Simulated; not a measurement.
# Al2O3: a line through an energy map, part 2 of 2


DFT PBE, scalar-relativistic, plane waves, PAW. Earlier steps stand in the parts before.

### Step 6. The run at (0.074 Å, 2.435)

The input, input.yaml:

```yaml
crystal:
  lattice:
    - [2.5395925836, 1.4662344618, 4.1224359879]
    - [-2.5395925836, 1.4662344618, 4.1224359879]
    - [0.0, -2.9324689236, 4.1224359879]
  atoms:
    - { symbol: Al, position: [0.0, 0.0, 0.0] }
    - { symbol: Al, position: [0.5, 0.5, 0.5] }
    - { symbol: Al, position: [0.6930720587, 0.6930720587, 0.6930720587] }
    - { symbol: Al, position: [0.3069279413, 0.3069279413, 0.3069279413] }
    - { symbol: O, position: [0.3962553302, 0.1229178305, 0.7051485911] }
    - { symbol: O, position: [0.8770821695, 0.2948514089, 0.6037446698] }
    - { symbol: O, position: [0.2948514089, 0.6037446698, 0.8770821695] }
    - { symbol: O, position: [0.7051485911, 0.3962553302, 0.1229178305] }
    - { symbol: O, position: [0.1229178305, 0.7051485911, 0.3962553302] }
    - { symbol: O, position: [0.6037446698, 0.8770821695, 0.2948514089] }
basis:
  ecutwfc: 520.0
kpoints:
  mp_grid: { grid: [6, 6, 6] }
hamiltonian:
  xc: pbe
  pseudopotentials: { kind: paw, paw: { folder: soft_1 } }
scf:
  occupations: { method: gaussian, width: 0.05 }
output:
  forces: true
  stress: true
  eigenvalues: true
```

On the command line:

```bash
$ dft run input.yaml --threads 2 --pin off --max-ram 4096MiB --backend cpu --events-out ev --progress --plain --runs-dir out
```

The log of the run, cut to the lines that bear on the results:

```text
Warning: RAYON_NUM_THREADS=2 ignored (pool sized by the plan → 2); use --threads N
[...]
Pseudopotentials: kind: paw
Pseudopotential: Al, paw, valence charge 3, recommended cutoff 420 eV (normal), <dir>
Pseudopotential: O, paw, valence charge 6, recommended cutoff 420 eV (normal), <dir>
Functional definition: PBE
[...]
Crystal: 10 atoms, lattice volume = 92.103 Å³
Basis set: ecut = 520 eV, 2445 PW (Γ), exchange–correlation on 80×80×80 points (8 copies of the dense FFT grid, shifted against one another)
Bands: 34, of which v1, the nominal top of the filled ones, is band 24 counted from 1 (23 counted from 0)
Symmetry: 6 space group operations
Space group: R-3 (ITA 148), of the structure as read, at distance tolerance 4.5e-5 Å
k-points: 40 of 216
[...]
SCF iter   1: F=—  HF=-5571.588303 eV  |F-HF|=—  |Δ(HF+E_count)|=         —  Δρ=1.26e-1  dr2=1.49e1  ethr=3.10e-3  ⟨swp⟩=7.1  Hψ=6817  notcnv=0  defer=13
[...]
SCF iter   7: F=-5567.471587 eV  HF=-5567.471587 eV  |F-HF|=2.51e-9  |Δ(HF+E_count)|=   1.90e-7  Δρ=9.35e-6  dr2=3.86e-8  ethr=2.08e-10  ⟨swp⟩=13.6  Hψ=7213  notcnv=0
[...]
SCF converged after 7 iterations
Free energy (F): -5567.471587 eV
[...]
E sigma→0 (E₀):  -5567.471587 eV
Fermi energy:    9.314050 eV
[...]
--- Forces (eV/Å), atoms counted from 1 ---
  atom   1  Al     0.00000000     0.00000000     0.00000000
  atom   2  Al     0.00000000     0.00000000    -0.00000000
  atom   3  Al     0.00000000     0.00000000     1.53606927
  atom   4  Al    -0.00000000    -0.00000000    -1.53606927
  atom   5  O      0.49920926    -1.30514617    -0.02740465
  atom   6  O      1.37989436    -0.22024518     0.02740465
  atom   7  O     -0.88068511    -1.08490098     0.02740465
  atom   8  O      0.88068511     1.08490098    -0.02740465
[...]
--- Stress (GPa, compression-positive) ---
      -13.763133      -0.000004      -0.000000
        0.000004     -13.763133       0.000000
       -0.000000       0.000000      32.412078
  P = ⅓ Tr σ = 1.6286 GPa (16.286 kbar)
--- Band table (eV; the first three rows and the last of 40) ---
[...]
```

It took 9.8 s on 2 threads of Arm Neoverse N1, shared host; peak memory 0.43 GiB.

That is 156 meV/atom from the zero.

### Step 7. The run at (0.148 Å, 2.435)

The input, input.yaml:

```yaml
crystal:
  lattice:
    - [2.5395925836, 1.4662344618, 4.1224359879]
    - [-2.5395925836, 1.4662344618, 4.1224359879]
    - [0.0, -2.9324689236, 4.1224359879]
  atoms:
    - { symbol: Al, position: [0.0, 0.0, 0.0] }
    - { symbol: Al, position: [0.5, 0.5, 0.5] }
    - { symbol: Al, position: [0.6930720587, 0.6930720587, 0.6930720587] }
    - { symbol: Al, position: [0.3069279413, 0.3069279413, 0.3069279413] }
    - { symbol: O, position: [0.3962553302, 0.1381793558, 0.6898870658] }
    - { symbol: O, position: [0.8618206442, 0.3101129342, 0.6037446698] }
    - { symbol: O, position: [0.3101129342, 0.6037446698, 0.8618206442] }
    - { symbol: O, position: [0.6898870658, 0.3962553302, 0.1381793558] }
    - { symbol: O, position: [0.1381793558, 0.6898870658, 0.3962553302] }
    - { symbol: O, position: [0.6037446698, 0.8618206442, 0.3101129342] }
basis:
  ecutwfc: 520.0
kpoints:
  mp_grid: { grid: [6, 6, 6] }
hamiltonian:
  xc: pbe
  pseudopotentials: { kind: paw, paw: { folder: soft_1 } }
scf:
  occupations: { method: gaussian, width: 0.05 }
output:
  forces: true
  stress: true
  eigenvalues: true
```

On the command line:

```bash
$ dft run input.yaml --threads 2 --pin off --max-ram 4096MiB --backend cpu --events-out ev --progress --plain --runs-dir out
```

The log of the run, cut to the lines that bear on the results:

```text
[...]
SCF converged after 8 iterations
Free energy (F): -5566.362756 eV
[...]
E sigma→0 (E₀):  -5566.362756 eV
Fermi energy:    9.097763 eV
[...]
--- Forces (eV/Å), atoms counted from 1 ---
  atom   1  Al     0.00000000     0.00000000     0.00000000
  atom   2  Al     0.00000000    -0.00000000     0.00000000
  atom   3  Al    -0.00000000     0.00000000     1.73213667
  atom   4  Al     0.00000000    -0.00000000    -1.73213667
  atom   5  O      1.33765892    -3.23369401    -0.51698034
  atom   6  O      3.46929062    -0.45840040     0.51698034
  atom   7  O     -2.13163170    -2.77529361     0.51698034
  atom   8  O      2.13163170     2.77529361    -0.51698034
[...]
--- Stress (GPa, compression-positive) ---
       -6.040904      -0.000003      -0.000000
        0.000003      -6.040904       0.000000
       -0.000000       0.000000      36.970100
  P = ⅓ Tr σ = 8.2961 GPa (82.961 kbar)
--- Band table (eV; the first three rows and the last of 40) ---
[...]
```

It took 11 s on 2 threads of Arm Neoverse N1, shared host; peak memory 0.43 GiB.

Energy on the map's scale: 267 meV/atom.

### Step 8. The run at (0.222 Å, 2.435)

The input, input.yaml:

```yaml
crystal:
  lattice:
    - [2.5395925836, 1.4662344618, 4.1224359879]
    - [-2.5395925836, 1.4662344618, 4.1224359879]
    - [0.0, -2.9324689236, 4.1224359879]
  atoms:
    - { symbol: Al, position: [0.0, 0.0, 0.0] }
    - { symbol: Al, position: [0.5, 0.5, 0.5] }
    - { symbol: Al, position: [0.6930720587, 0.6930720587, 0.6930720587] }
    - { symbol: Al, position: [0.3069279413, 0.3069279413, 0.3069279413] }
    - { symbol: O, position: [0.3962553302, 0.1534408812, 0.6746255404] }
    - { symbol: O, position: [0.8465591188, 0.3253744596, 0.6037446698] }
    - { symbol: O, position: [0.3253744596, 0.6037446698, 0.8465591188] }
    - { symbol: O, position: [0.6746255404, 0.3962553302, 0.1534408812] }
    - { symbol: O, position: [0.1534408812, 0.6746255404, 0.3962553302] }
    - { symbol: O, position: [0.6037446698, 0.8465591188, 0.3253744596] }
basis:
  ecutwfc: 520.0
kpoints:
  mp_grid: { grid: [6, 6, 6] }
hamiltonian:
  xc: pbe
  pseudopotentials: { kind: paw, paw: { folder: soft_1 } }
scf:
  occupations: { method: gaussian, width: 0.05 }
output:
  forces: true
  stress: true
  eigenvalues: true
```

On the command line:

```bash
$ dft run input.yaml --threads 2 --pin off --max-ram 4096MiB --backend cpu --events-out ev --progress --plain --runs-dir out
```

The log of the run, cut to the lines that bear on the results:

```text
Warning: RAYON_NUM_THREADS=2 ignored (pool sized by the plan → 2); use --threads N
[...]
Pseudopotentials: kind: paw
Pseudopotential: Al, paw, valence charge 3, recommended cutoff 420 eV (normal), <dir>
Pseudopotential: O, paw, valence charge 6, recommended cutoff 420 eV (normal), <dir>
Functional definition: PBE
[...]
Crystal: 10 atoms, lattice volume = 92.103 Å³
Basis set: ecut = 520 eV, 2445 PW (Γ), exchange–correlation on 80×80×80 points (8 copies of the dense FFT grid, shifted against one another)
Bands: 34, of which v1, the nominal top of the filled ones, is band 24 counted from 1 (23 counted from 0)
Symmetry: 6 space group operations
Space group: R-3 (ITA 148), of the structure as read, at distance tolerance 4.5e-5 Å
k-points: 40 of 216
[...]
SCF iter   1: F=—  HF=-5569.982462 eV  |F-HF|=—  |Δ(HF+E_count)|=         —  Δρ=1.42e-1  dr2=2.02e1  ethr=3.10e-3  ⟨swp⟩=7.1  Hψ=6823  notcnv=0  defer=13
[...]
SCF iter   8: F=-5564.158678 eV  HF=-5564.158678 eV  |F-HF|=2.86e-9  |Δ(HF+E_count)|=   3.00e-7  Δρ=3.44e-6  dr2=1.40e-8  ethr=2.08e-10  ⟨swp⟩=11.5  Hψ=7175  notcnv=0
[...]
SCF converged after 8 iterations
Free energy (F): -5564.158678 eV
[...]
E sigma→0 (E₀):  -5564.158678 eV
Fermi energy:    8.909802 eV
[...]
--- Forces (eV/Å), atoms counted from 1 ---
  atom   1  Al     0.00000000     0.00000000    -0.00000000
  atom   2  Al     0.00000000     0.00000000    -0.00000000
  atom   3  Al    -0.00000000     0.00000000     2.27408000
  atom   4  Al     0.00000000    -0.00000000    -2.27408000
  atom   5  O      2.45748525    -5.64025934    -1.05802950
  atom   6  O      6.11335050    -0.69188501     1.05802950
  atom   7  O     -3.65586524    -4.94837433     1.05802950
  atom   8  O      3.65586524     4.94837433    -1.05802950
[...]
--- Stress (GPa, compression-positive) ---
        5.639935      -0.000007      -0.000000
        0.000007       5.639935       0.000000
       -0.000000       0.000000      45.235588
  P = ⅓ Tr σ = 18.8385 GPa (188.385 kbar)
--- Band table (eV; the first three rows and the last of 40) ---
[...]
```

It took 11 s on 2 threads of Arm Neoverse N1, shared host; peak memory 0.43 GiB.

On the map this point reads 488 meV/atom.

### Step 9. Results

This closing draws on all 2 parts.

```
shift of O5 along [1 0 0], its symmetry partners moved as symmetry demands (measured in the relaxed cell) (Å)  step  energy (meV/atom)  slope (meV/atom per Å)  pressure (GPa)  band gap on the k-mesh (eV)  largest force on an atom (eV/Å)
                                                                                                       −0.222     –                420                   −2181             3.5                         3.01                             3.84
                                                                                                       −0.148     3                277                   −1668            −0.4                         3.69                             2.94
                                                                                                       −0.074     4                177                   −1008            −2.3                         4.22                             1.82
                                                                                                        0.000     5                132                    −176            −1.7                         4.49                             1.56
                                                                                                        0.074     6                156                     867             1.6                         4.54                             1.54
                                                                                                        0.148     7                267                    2180             8.3                         4.45                             3.54
                                                                                                        0.222     8                488                    3842            18.8                         4.13                             6.24
```

Energies count from the relaxed crystal. Rows without a step come from runs not printed here or follow by symmetry. Slopes come from the forces (and the stress, where the cell changes), not from differences of energies.

What this shows: The lowest point computed on the line is at 0.000 Å, 132 meV/atom from the zero. A fit to energies and slopes at the lowest point and its two neighbours puts the minimum at 0.0137 Å, with a curvature of about 13000 meV/atom per Å². The highest point computed, at 0.222 Å, lies 355 meV/atom above the lowest. This is one cut through a surface in two coordinates; the map's lowest point lies off it.

The gaps are Kohn-Sham values of a semilocal functional, not quasiparticle or optical gaps. Such gaps usually fall short of the measured ones.
